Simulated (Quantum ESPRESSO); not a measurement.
## Si: dielectric tensor and Born charges under several settings

```
CELL_PARAMETERS angstrom
3.83132 0.00000 0.00000
-1.91566 3.31802 0.00000
0.00000 0.00000 6.33262
ATOMIC_POSITIONS crystal
Si 0.66667 0.33333 0.93699
Si 0.33333 0.66667 0.43699
Si 0.66667 0.33333 0.56301
Si 0.33333 0.66667 0.06301
```

This isn't the form of Si at room conditions, which is diamond.

All runs used Quantum ESPRESSO 7.5; potentials GBRV 1.5 LDA; given cell; no spin polarisation; cutoff 612 eV; occupations smeared at first, fixed for the response.

| level | k mesh (s: shifted) | ε∞ (diagonal) | Born charge of atom 1 (e) | sum of the Born charges (e) |
| --- | --- | --- | --- | --- |
| LDA | 8 × 8 × 4s | ? | ? | ? |
| LDA | 10 × 10 × 6s | 13.43, 13.43, 14.16 | -0.02 | -0.07 |

Problem. What stands in the row left open?

Solution. ε∞ 14.14, 14.14, 14.60; Born charge of atom 1 -0.07 e; sum of the Born charges -0.26 e.

For the row left open. Caveat: the mesh is thin for the dielectric tensor, Born charges and intensities, which usually come out too large; the Born charges break their sum rule by 0.26 e, a sign of too thin a mesh.

Of two timed runs behind this (inputs of 4 atoms), the shorter took 7.1 min of wall time and the longer 13 min, on one thread of Intel Xeon at 2.5 GHz (Skylake/Cascade Lake). The hosts were shared with other jobs, which can slow a run.
